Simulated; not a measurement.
MoPd:

```xyz
2
Lattice="2.7939 0.0000 0.0000 -1.3969 2.4196 0.0000 0.0000 0.0000 4.5664" Properties=species:S:1:pos:R:3 pbc="T T T"
Pd    0.0000    1.6131    0.0000
Mo    1.3969    0.8065    2.2832
```

The cell comes from a database or a generator and needn't be the stable form of this composition.

Below is the output of the program for this cell. Logs are shortened: lines on timing, memory, paths and dates and some standing lists are left out, and cuts for length are marked.

```text
Warning: RAYON_NUM_THREADS=2 ignored (pool sized by the plan → 2); use --threads N
Engine: dft, x86_64-unknown-linux-gnu
Pseudopotentials: kind: paw
Pseudopotential: Pd, paw, valence charge 18, recommended cutoff 420 eV (normal), Pd.paw
Pseudopotential: Mo, paw, valence charge 14, recommended cutoff 420 eV (normal), Mo.paw
Functional definition: PBEsol
  exchange = pbesol_x
  correlation = pbesol_c
Crystal: 2 atoms, lattice volume = 30.869 Å³
Basis set: ecut = 420 eV, 603 PW (Γ), exchange–correlation on 40×40×64 points (8 copies of the dense FFT grid, shifted against one another)
Bands: 20, of which v1, the nominal top of the filled ones, is band 16 counted from 1 (15 counted from 0)
Symmetry: 12 space group operations
Space group: P-6m2 (ITA 187), of the structure as read, at distance tolerance 3.1e-5 Å
k-points: 56 of 600 (time reversal used)
Non-local potential: Pd, projectors of the file, l = 0: 2, l = 1: 2, l = 2: 2, l = 3: 1
Non-local potential: Mo, projectors of the file, l = 0: 3, l = 1: 2, l = 2: 2, l = 3: 1
PAW form: soft (Blöchl's): semilocal exchange-correlation on the pseudo side does not see the compensation charge
PAW frozen core: Pd, regenerated for the run's functional, and the local potential with it (the file was generated under x = pbe(κ = 0.804, μ = 0.2195149727645171), c = pbe(β = 0.06672455060314922))
PAW frozen core: Mo, regenerated for the run's functional, and the local potential with it (the file was generated under x = pbe(κ = 0.804, μ = 0.2195149727645171), c = pbe(β = 0.06672455060314922))
PAW one-centre angular grid: Pd, 590 points (default); XC on 64 Gauss nodes
PAW one-centre angular grid: Mo, 590 points (default); XC on 64 Gauss nodes
Initial density: superposition of atomic densities (neutral atoms: chi_scale 0, normalization atom), corrected by the library's trained network
[... 106 lines left out ...]
  atom   1  Pd    -0.00000000    -0.00000000     0.00000000
  atom   2  Mo     0.00000000    -0.00000000     0.00000000
  max |Σ_I F_I| component: 2.31e-17 eV/Å
--- Stress (GPa, compression-positive) ---
      -11.123285       0.000000       0.000000
        0.000000     -11.123285       0.000000
        0.000000       0.000000      -9.201803
  P = ⅓ Tr σ = -10.4828 GPa (-104.828 kbar)
--- Band table (eV; the first three rows and the last of 56) ---
  k-point 0: bands = ["-64.6909", "-40.7846", "-30.5773", "-30.2028", "-30.2028", "-14.9785", "-14.2008", "-14.2008", "12.6951", "14.5743", "16.9404", "16.9404", "17.7372", "17.9499", "17.9499", "19.6515", "19.6515", "20.8673", "22.4336", "22.4336"]
  k-point 1: bands = ["-64.6909", "-40.7850", "-30.5757", "-30.2028", "-30.2028", "-14.9844", "-14.2008", "-14.2008", "12.9592", "14.6393", "16.9097", "16.9097", "17.5799", "17.9049", "17.9049", "19.7667", "19.7667", "20.1101", "22.4362", "22.4362"]
  k-point 2: bands = ["-64.6908", "-40.7858", "-30.5724", "-30.2028", "-30.2028", "-14.9961", "-14.2010", "-14.2010", "13.6479", "14.7798", "16.8612", "16.8612", "17.0960", "17.8020", "17.8020", "18.8519", "20.0195", "20.0195", "22.4157", "22.4157"]
  k-point 55: bands = ["-64.6582", "-40.5949", "-30.5360", "-30.4131", "-30.3627", "-15.0658", "-14.8590", "-14.7985", "15.5192", "15.7114", "16.2555", "16.2950", "16.8756", "18.5900", "19.1600", "19.7433", "20.4673", "22.3176", "25.6794", "28.2479"]
--- Elastic constants: 3 strain directions × 2 members + reference (group order 12) ---
  dense FFT box of the reference and of every strained cell: 20×20×32
  strains applied: 11, 33, 23; error gains: componentwise 1.00 (the most a stress slope's error grows in a printed constant), spectral 1.41 (1 for all six strains in a standard setting)
  C = ∂σ_k/∂η_j (tension-positive GPa; Voigt order 11 22 33 23 13 12):
       275.081    222.635    106.222      0.000      0.000      0.000
       222.635    275.081    106.222      0.000      0.000      0.000
       108.289    108.289    396.529      0.000      0.000      0.000
         0.000      0.000      0.000     95.850      0.000      0.000
         0.000      0.000      0.000      0.000     95.850      0.000
         0.000     -0.000      0.000      0.000      0.000     26.223
  reference stress σ⁰ (GPa):     11.123     11.123      9.202     -0.000     -0.000     -0.000
  C* (energy form; C + prestress term) asymmetry max|C*_kj − C*_jk| = 1.456e-1 GPa — a small one proves nothing (zero by symmetry where the batch's group is 432, −43m or m−3m); a large one is finite-difference/SCF noise where every solve meets its electron count
  moduli (Voigt/Reuss/Hill, GPa): K = 202.33/202.32/202.33   G = 77.55/48.03/62.79   E = 170.72   ν = 0.359
  mechanically stable: yes (min eigenvalue of sym C = 26.22 GPa)
  strain η (Voigt 11):  stress-route row diagonal C_11 = 275.08 GPa, energy-path curvature d²(F+E_count+ΔE)/dδ²/Ω₀ = 275.42 GPa
         δ    σ_11 (GPa)             F (eV)   n_scf  n_hpsi   n_pw
    -2.000e-3      10.5664      -11804.0645757       8   41720    616
     2.000e-3      11.6668      -11804.0560064       6   33395    617
  strain η (Voigt 33):  stress-route row diagonal C_33 = 396.53 GPa, energy-path curvature d²(F+E_count+ΔE)/dδ²/Ω₀ = 396.71 GPa
         δ    σ_33 (GPa)             F (eV)   n_scf  n_hpsi   n_pw
    -2.000e-3       8.4037      -11804.0637933       9   20309    616
     2.000e-3       9.9898      -11804.0566996       6   14795    616
  strain η (Voigt 23):  stress-route row diagonal C_44 = 95.85 GPa, energy-path curvature d²(F+E_count+ΔE)/dδ²/Ω₀ = 90.86 GPa
         δ    σ_23 (GPa)             F (eV)   n_scf  n_hpsi   n_pw
    -2.000e-3      -0.1917      -11804.0603625       8   57253    616
     2.000e-3       0.1917      -11804.0603625       6   53362    616
```

What input gives this log?

Elastic constants with PBEsol, no spin polarisation. The files as run (others can give the same):

input.yaml
```yaml
crystal:
  lattice:
    - [2.7938960766, 0.0, 0.0]
    - [-1.3969480383, 2.4195849779, 0.0]
    - [0.0, 0.0, 4.566371]
  atoms:
    - { symbol: Pd, position: [0.3333333333, 0.6666666667, 0.0] }
    - { symbol: Mo, position: [0.6666666667, 0.3333333333, 0.5] }
hamiltonian:
  xc: pbesol
  pseudopotentials: { kind: paw }
kpoints:
  mp_grid: { grid: [10, 10, 6] }
scf:
  occupations: { method: fermi_dirac, width: 0.05 }
output:
  forces: true
  stress: true
elastic:
  mode: clamped_ion
  stencil: two_point
```

Potentials or basis: built-in PAW.
The run is started by
```sh
$ dft run input.yaml --threads 2 --pin off --max-ram 5632MiB --backend cpu --events-out ev --progress --plain --runs-dir out
```

Caveat: the cell is more than 3 GPa from zero pressure, which shifts response properties; elastic constants of metals need much finer meshes, so these are rough; the PAW data sets come from PBE, with cores solved anew for the run's functional, which leaves a small shift of forces and pressure.

Run time: the PBEsol elastic-constant run behind this (2 atoms in its input) took 13 s of wall time on 2 threads of Intel Xeon Platinum 8375C (Ice Lake), with a peak memory of 0.49 GiB. The host was shared, so the time is rough. The program was a development build.
